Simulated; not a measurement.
# YSi2Pd2: relaxation and properties, part 3 of 3

Aim: for YSi2Pd2, find the equilibrium cell and see whether it has a gap, which orbitals make up the states near it and how charge is shared.

DFT PBEsol, scalar-relativistic, plane waves, PAW.

### 5 Bands, states and charges

The COD entry's cell or inner coordinates are ideal or old and differ from later refinements, so a difference from it is no clean test against experiment.

Contents of input.yaml:

```yaml
crystal:
  lattice:
    - [-2.0490695989, 2.0490695989, 4.9504934764]
    - [2.0490695989, -2.0490695989, 4.9504934764]
    - [2.0490695989, 2.0490695989, -4.9504934764]
  atoms:
    - { symbol: "Y", position: [0.0, 0.0, 0.0] }
    - { symbol: Si, position: [0.3829911676, 0.3829911676, 0.0] }
    - { symbol: Si, position: [0.6170088324, 0.6170088324, 0.0] }
    - { symbol: Pd, position: [0.75, 0.25, 0.5] }
    - { symbol: Pd, position: [0.25, 0.75, 0.5] }
basis:
  ecutwfc: 420
kpoints:
  mp_grid: { grid: [12, 12, 12] }
  band_path:
    path:
      - [[0.0, 0.0, 0.0], [0.0, 0.0, 0.5], [0.25, 0.25, 0.25], [0.0, 0.5, 0.0], [0.0, 0.0, 0.0], [0.5, 0.5, -0.5], [0.29283083, 0.70716917, -0.29283083]]
      - [[-0.29283083, 0.29283083, 0.29283083], [0.0, 0.0, 0.0]]
      - [[0.0, 0.0, 0.5], [-0.08566165, 0.08566165, 0.5]]
      - [[0.5, 0.5, -0.08566165], [0.5, 0.5, -0.5]]
    npoints: 14
hamiltonian:
  xc: pbesol
scf:
  occupations: { method: gaussian, width: 0.1 }
  n_extra_bands: 12
output:
  forces: true
  stress: true
  eigenvalues: true
  populations: true
  dos: { projected: true, de: 0.02, nscf_kmesh: { grid: [18, 18, 18] } }
  bader: true
  write_density: true
  write_potential: true
  elf: true
  volumetric_format: npy
```

The run is started by

```console
> dft run input.yaml --threads 1 --pin off --max-ram 2560MiB --backend cpu --events-out ev --progress --plain --runs-dir out
```

Log:

```text
Warning: RAYON_NUM_THREADS=1 ignored (pool sized by the plan → 1); use --threads N
scf.n_extra_bands = 12 over 28 filled bands (N_el = 55.0): the run solves 40 bands
Engine: dft, aarch64-unknown-linux-gnu
Pseudopotentials: kind: paw
Pseudopotential: Y, paw, valence charge 11, recommended cutoff 420 eV (normal), Y.paw
Pseudopotential: Si, paw, valence charge 4, recommended cutoff 420 eV (normal), Si.paw
Pseudopotential: Pd, paw, valence charge 18, recommended cutoff 420 eV (normal), Pd.paw
Functional definition: PBEsol
  exchange = pbesol_x
  correlation = pbesol_c
Crystal: 5 atoms, lattice volume = 83.142 Å³
Basis set: ecut = 420 eV, 1653 PW (Γ), exchange–correlation on 80×80×80 points (8 copies of the dense FFT grid, shifted against one another)
Bands: 40, of which v1, the nominal top of the filled ones, is band 28 counted from 1 (27 counted from 0)
Symmetry: 16 space group operations
Space group: I4/mmm (ITA 139), of the structure as read, at distance tolerance 4.4e-5 Å
k-points: 163 of 1728
Non-local potential: Y, projectors of the file, l = 0: 3, l = 1: 2, l = 2: 2, l = 3: 1
Non-local potential: Si, projectors of the file, l = 0: 2, l = 1: 2, l = 2: 2
Non-local potential: Pd, projectors of the file, l = 0: 2, l = 1: 2, l = 2: 2, l = 3: 1
PAW form: soft (Blöchl's): semilocal exchange-correlation on the pseudo side does not see the compensation charge
PAW frozen core: Y, regenerated for the run's functional, and the local potential with it (the file was generated under x = pbe(κ = 0.804, μ = 0.2195149727645171), c = pbe(β = 0.06672455060314922))
PAW frozen core: Si, regenerated for the run's functional, and the local potential with it (the file was generated under x = pbe(κ = 0.804, μ = 0.2195149727645171), c = pbe(β = 0.06672455060314922))
PAW frozen core: Pd, regenerated for the run's functional, and the local potential with it (the file was generated under x = pbe(κ = 0.804, μ = 0.2195149727645171), c = pbe(β = 0.06672455060314922))
PAW one-centre angular grid: Y, 590 points (default); XC on 64 Gauss nodes
PAW one-centre angular grid: Si, 110 points (default); XC on 64 Gauss nodes
PAW one-centre angular grid: Pd, 590 points (default); XC on 64 Gauss nodes
Initial density: superposition of atomic densities (neutral atoms: chi_scale 0, normalization atom), corrected by the library's trained network
Initial wavefunctions: pseudopotential atomic-orbital guess
Functional: x = pbesol(κ = 0.804, μ = 0.12345679012345678), c = pbesol(β = 0.046)
SCF iter   1: F=—  HF=-18856.470638 eV  |F-HF|=—  |Δ(HF+E_count)|=         —  Δρ=5.48e-3  dr2=2.56e-2  ethr=1.77e-3  ⟨swp⟩=5.7  Hψ=27019  notcnv=0  defer=234
preconditioner: auto → Kerker (q_TF=auto, 2.547 Å⁻¹)  [metal: Δε(μ)=0.003 eV  Ē_g=12.121 eV  σ=0.100 eV  W_gap=0.02  n_scr=32 (ndim 8)  ℏωp=24.8 eV  f_vac=0.000  D(μ)=2.30/eV (n_scr^D=14)]
SCF iter   2: F=—  HF=-18856.466628 eV  |F-HF|=—  |Δ(HF+E_count)|=   4.01e-3  Δρ=2.31e-3  dr2=4.98e-3  ethr=4.65e-5  ⟨swp⟩=1.5  Hψ=9036  notcnv=0  defer=310
SCF iter   3: F=—  HF=-18856.465726 eV  |F-HF|=—  |Δ(HF+E_count)|=   9.02e-4  Δρ=5.70e-4  dr2=4.34e-4  ethr=9.06e-6  ⟨swp⟩=2.5  Hψ=8187  notcnv=0  defer=310
SCF iter   4: F=—  HF=-18856.465630 eV  |F-HF|=—  |Δ(HF+E_count)|=   9.56e-5  Δρ=1.08e-4  dr2=2.06e-5  ethr=7.89e-7  ⟨swp⟩=2.1  Hψ=8138  notcnv=0  defer=310
SCF iter   5: F=—  HF=-18856.465623 eV  |F-HF|=—  |Δ(HF+E_count)|=   7.85e-6  Δρ=3.04e-5  dr2=1.72e-6  ethr=3.74e-8  ⟨swp⟩=2.1  Hψ=6864  notcnv=0  defer=310
SCF iter   6: F=-18856.465622 eV  HF=-18856.465622 eV  |F-HF|=7.30e-8  |Δ(HF+E_count)|=   3.04e-7  Δρ=6.91e-6  dr2=9.48e-8  ethr=1.82e-10  ⟨swp⟩=11.4  Hψ=43524  notcnv=0
SCF 1 converged in 6 iterations: F = -18856.465622 eV  dr2 = 9.48e-8
NSCF: frozen V_eff on 130 k-points
NSCF: frozen V_eff on 480 k-points
SCF converged after 6 iterations
Free energy (F): -18856.465622 eV
Harris-Foulkes:  -18856.465622 eV  (|F-HF|=7.30e-8)
Internal energy: -18856.454451 eV  (E = F + TS)
E sigma→0 (E₀):  -18856.460036 eV
Entropy (-TS):   -0.011172 eV (-2.234 meV/atom)
Fermi energy:    14.602814 eV
--- Per-component energies (eV) ---
  E_band       = -494.436432
  E_kinetic    = 1420.683707
  E_local      = -5960.396082  (includes V_loc(G=0)·N_el)
  E_nonlocal   = 537.304701
  E_hartree    = 2474.102105
  E_xc         = -622.457569
  E_vxc        = -722.195171  (∫ρ·V_xc dr)
  E_paw        = -11140.244988  (= ΣΔE_a)
  E_vpaw       = -718.055041  (= ΣTr[D̂ρ^β])
  E_aug_tail   = 0.000393  (compensation charges beyond the density's cutoff)
  E_ewald      = -5566.263659
  E_core_change = 0.816942  (= ΣΔE_core)
  E_smearing   = -0.011172  (= −TS)
  E_closure    = -0.000000  (closes the sum)
  Σ components = -18856.465622   (vs F -18856.465622, Δ=0.00e0)
--- Forces (eV/Å), atoms counted from 1 ---
  atom   1  Y     -0.00000000     0.00000000    -0.00000000
  atom   2  Si    -0.00000000     0.00000000     0.00156621
  atom   3  Si    -0.00000000    -0.00000000    -0.00156621
  atom   4  Pd    -0.00000000     0.00000000     0.00000000
  atom   5  Pd     0.00000000     0.00000000     0.00000000
  max |Σ_I F_I| component: 4.16e-17 eV/Å
--- Stress (GPa, compression-positive) ---
        0.025621       0.000000       0.000000
        0.000000       0.025621      -0.000000
        0.000000      -0.000000       0.015170
  P = ⅓ Tr σ = 0.0221 GPa (0.221 kbar)
--- Band table (eV; the first three rows and the last of 163) ---
  k-point 0: bands = ["-70.4810", "-70.4626", "-36.2936", "-36.2936", "-36.2432", "-36.2180", "-36.1764", "-36.1764", "-27.6866", "-7.7749", "-7.6955", "-7.6955", "3.7468", "6.8272", "8.1891", "9.4590", "9.4590", "9.4641", "11.2971", "11.2971", "11.3207", "11.6092", "12.0917", "12.2181", "13.2772", "13.4872", "13.4872", "14.1336", "16.1144", "16.1144", "17.2463", "18.3772", "18.5141", "19.3636", "20.1501", "20.1501", "20.5677", "23.6897", "23.6897", "24.1091"]
  k-point 1: bands = ["-70.4804", "-70.4632", "-36.2946", "-36.2851", "-36.2423", "-36.2188", "-36.1853", "-36.1757", "-27.6860", "-7.7737", "-7.7033", "-7.7012", "3.8631", "6.8660", "8.3026", "9.2884", "9.5336", "9.6028", "10.7993", "11.2644", "11.5436", "11.8252", "12.0657", "12.1189", "12.5624", "13.5057", "13.9149", "13.9616", "15.3443", "16.4773", "17.6672", "18.4884", "19.2314", "19.2353", "19.5405", "20.4590", "21.4435", "22.7811", "23.4918", "23.6623"]
  k-point 2: bands = ["-70.4787", "-70.4649", "-36.2972", "-36.2617", "-36.2399", "-36.2210", "-36.2095", "-36.1736", "-27.6843", "-7.7705", "-7.7233", "-7.7166", "4.1798", "6.9690", "8.5552", "9.0837", "9.7475", "9.8254", "10.4091", "10.9501", "11.4333", "11.8264", "11.8692", "11.9260", "12.1996", "13.5295", "13.6475", "14.1482", "14.5873", "17.2962", "17.9241", "18.4835", "18.6500", "19.7572", "20.9117", "21.1243", "21.3558", "21.4773", "22.7983", "23.8259"]
  k-point 162: bands = ["-70.4810", "-70.4626", "-36.2936", "-36.2936", "-36.2434", "-36.2179", "-36.1764", "-36.1764", "-27.6857", "-7.7908", "-7.6939", "-7.6939", "4.7449", "5.3797", "8.3913", "9.4382", "9.4382", "9.4966", "10.2684", "10.9411", "11.0773", "11.0773", "12.2244", "13.2770", "13.5669", "13.5669", "14.5095", "15.3877", "16.9546", "17.7756", "17.7756", "18.1123", "18.6439", "19.0339", "19.6352", "19.6352", "19.9427", "19.9427", "20.5062", "22.0290"]
--- Löwdin populations: 5 sites ---
  site symbol       q [e]
     0      Y     10.7755
     1     Si      4.6153
     2     Si      4.6153
     3     Pd     17.2496
     4     Pd     17.2496
  spilling = 0.008993 (of n_electrons = 55.000000)
--- Bader charges: 5 sites ---
  site symbol  charge [e]  shift [e]
     0      Y      1.6496     0.0000
     1     Si      0.0426     0.0027
     2     Si      0.0426     0.0027
     3     Pd     -0.8674     0.0027
     4     Pd     -0.8673     0.0027
  estimated error of the sums over rays = 6.7e-4 e
```

Wall time 2.1 min (1 thread of Arm Neoverse V2, shared host); peak memory 1.1 GiB.

By site:

```csv
atom,Löwdin electrons,Bader charge (e),Bader volume (Å³)
Y1,10.78,+1.65,15.3
Si2,4.62,+0.04,15.2
Si3,4.62,+0.04,15.2
Pd4,17.25,-0.87,18.7
Pd5,17.25,-0.87,18.7
```

The Löwdin counts miss 0.49 of the 55 electrons, which the atomic orbitals do not span, so they are no charges.

bands.tsv at the labelled points (eV, zero at the Fermi level; the bands nearest the Fermi level):

| point | band 25 | band 26 | band 27 | band 28 | band 29 | band 30 | band 31 | band 32 |
| --- | --- | --- | --- | --- | --- | --- | --- | --- |
| Γ | -1.33 | -1.12 | -1.12 | -0.47 | 1.51 | 1.51 | 2.64 | 3.77 |
| X | -2.84 | -2.17 | -1.40 | -0.67 | -0.36 | 3.48 | 3.65 | 4.37 |
| P | -2.67 | -1.86 | -1.86 | -0.46 | -0.46 | 2.78 | 3.73 | 4.37 |
| N | -2.94 | -1.95 | -0.56 | 1.54 | 1.58 | 2.67 | 3.11 | 3.51 |
| Γ | -1.33 | -1.12 | -1.12 | -0.47 | 1.51 | 1.51 | 2.64 | 3.77 |
| M | -1.04 | -1.04 | -0.09 | 0.79 | 2.35 | 3.17 | 3.17 | 3.51 |
| S | -3.33 | -0.52 | -0.33 | 0.28 | 2.16 | 2.56 | 3.21 | 3.48 |
| S0 | -3.33 | -0.52 | -0.33 | 0.28 | 2.16 | 2.56 | 3.21 | 3.48 |
| Γ | -1.33 | -1.12 | -1.12 | -0.47 | 1.51 | 1.51 | 2.64 | 3.77 |
| X | -2.84 | -2.17 | -1.40 | -0.67 | -0.36 | 3.48 | 3.65 | 4.37 |
| R | -2.89 | -1.78 | -0.98 | -0.67 | -0.07 | 3.42 | 3.59 | 3.97 |
| G | -2.89 | -1.78 | -0.98 | -0.67 | -0.07 | 3.42 | 3.59 | 3.97 |
| M | -1.04 | -1.04 | -0.09 | 0.79 | 2.35 | 3.17 | 3.17 | 3.51 |

Counts of states by energy window (eV from the Fermi level), total and by projection:

```
from  to  total  Y 4d  Si 3s  Si 3p  Pd 4d
  -8  -7   1.24  0.09   0.55   0.20   0.37
  -7  -6   0.29  0.01   0.00   0.11   0.15
  -6  -5   4.05  0.15   0.02   1.27   2.40
  -5  -4   6.89  0.27   0.07   1.16   5.24
  -4  -3   7.26  0.27   0.09   0.84   5.90
  -3  -2   3.25  0.10   0.09   0.57   2.36
  -2  -1   2.29  0.43   0.12   0.84   0.73
  -1   0   2.96  0.72   0.07   0.96   1.04
   0   1   1.76  0.59   0.07   0.54   0.41
   1   2   1.26  0.60   0.03   0.32   0.17
   2   3   2.02  1.09   0.19   0.31   0.16
   3   4   4.05  2.23   0.35   0.61   0.23
   4   5   3.73  1.48   0.25   0.88   0.19
   5   6   3.20  0.74   0.17   0.94   0.10
```

A further 27 or so states lie below the table's range.

The maps below are laid out on this run's own conventional cell (a, b, c = 4.098, 4.098, 9.901 Å).

Density in a lattice plane of the grid's cell (edges 4.10 and 9.90 Å, at 0.000 of the third edge), which holds Y and Si and Pd.

Ten even steps from ' ' (0.07 e/Å³) to '@' (13.73 e/Å³):
```
::..              ..
                    
                    
        --**--      
      ..##@@##..    
        --**--      
                    
                    
                    
                    
                    
                    
                    
        --**--      
      ..##@@##..    
        --**--      
                    
                    
::..              ..
::::              ::
```
Columns run along the first of these edges and rows up along the second, over one cell in 10 and 20 even steps from the bottom left corner. Atoms in the plane (fractional): Y at (0.00, 0.00), Si at (0.00, 0.38), Si at (0.00, 0.62), Pd at (0.50, 0.75), Pd at (0.50, 0.25).

ELF in the same plane.

Ten even steps from ' ' (0.06) to '@' (0.85):
```
@@@@**  ..::..  **@@
++--  ..::::::..  --
    ..::::--::::..  
....::--++++++--::..
----::==++::++==::--
++**==--++++++--==**
::--##==::--::==##--
==::##**--::--**##::
**####++--::--++####
@@@@##==::..::==##@@
**####++--::--++####
==::##**--::--**##::
::--##==::--::==##--
++**==--++++++--==**
----::==++::++==::--
....::--++++++--::..
    ..::::--::::..  
++--  ..::::::..  --
@@@@**  ..::..  **@@
--@@@@    ..    @@@@
```
Columns run along the first of these edges and rows up along the second, over one cell in 10 and 20 even steps from the bottom left corner. Atoms in the plane (fractional): Y at (0.00, 0.00), Si at (0.00, 0.38), Si at (0.00, 0.62), Pd at (0.50, 0.75), Pd at (0.50, 0.25).

Both are smooth fields of the valence electrons: close to the nuclei they are not physical.

Maxima of ELF outside the ion cores: 0.84 on the Si–Si line, 1.2 Å from Si; 0.70 on the Si–Pd line, 0.9 Å from Si; 0.69 beside Si, off the lines to its neighbours, 0.9 Å from Si.

### 6 Results

The summary covers parts 1 to 3. Changes of volume or cell count from the first structure of part 1.

| quantity | value |
| --- | --- |
| relaxed cell (conventional) | a = 4.098 Å, b = 4.098 Å, c = 9.901 Å, α = 90.00°, β = 90.00°, γ = 90.00° |
| space group (0.01 Å) | I4/mmm (No. 139) |
| volume | 16.63 Å³/atom |
| formation energy (elements from runs with the same settings, not shown) | -1.02 eV/atom |
| gap | none (metal) |
| states at the Fermi level | 2.33 per eV per cell |
| Bader charges | Y +1.65, Si +0.04, Pd -0.87 e |

In words: The cell shrank by 0.7 % in volume on relaxing. The start is a reported cell, which holds thermal expansion that this zero-temperature run lacks. It comes out metallic. Of the projected weight within 0.25 eV of the Fermi level, the largest part is Pd 4d (32 %) and Si 3p (32 %). Bader charges reach 1.6 e, so charge transfer in this metal is strong.
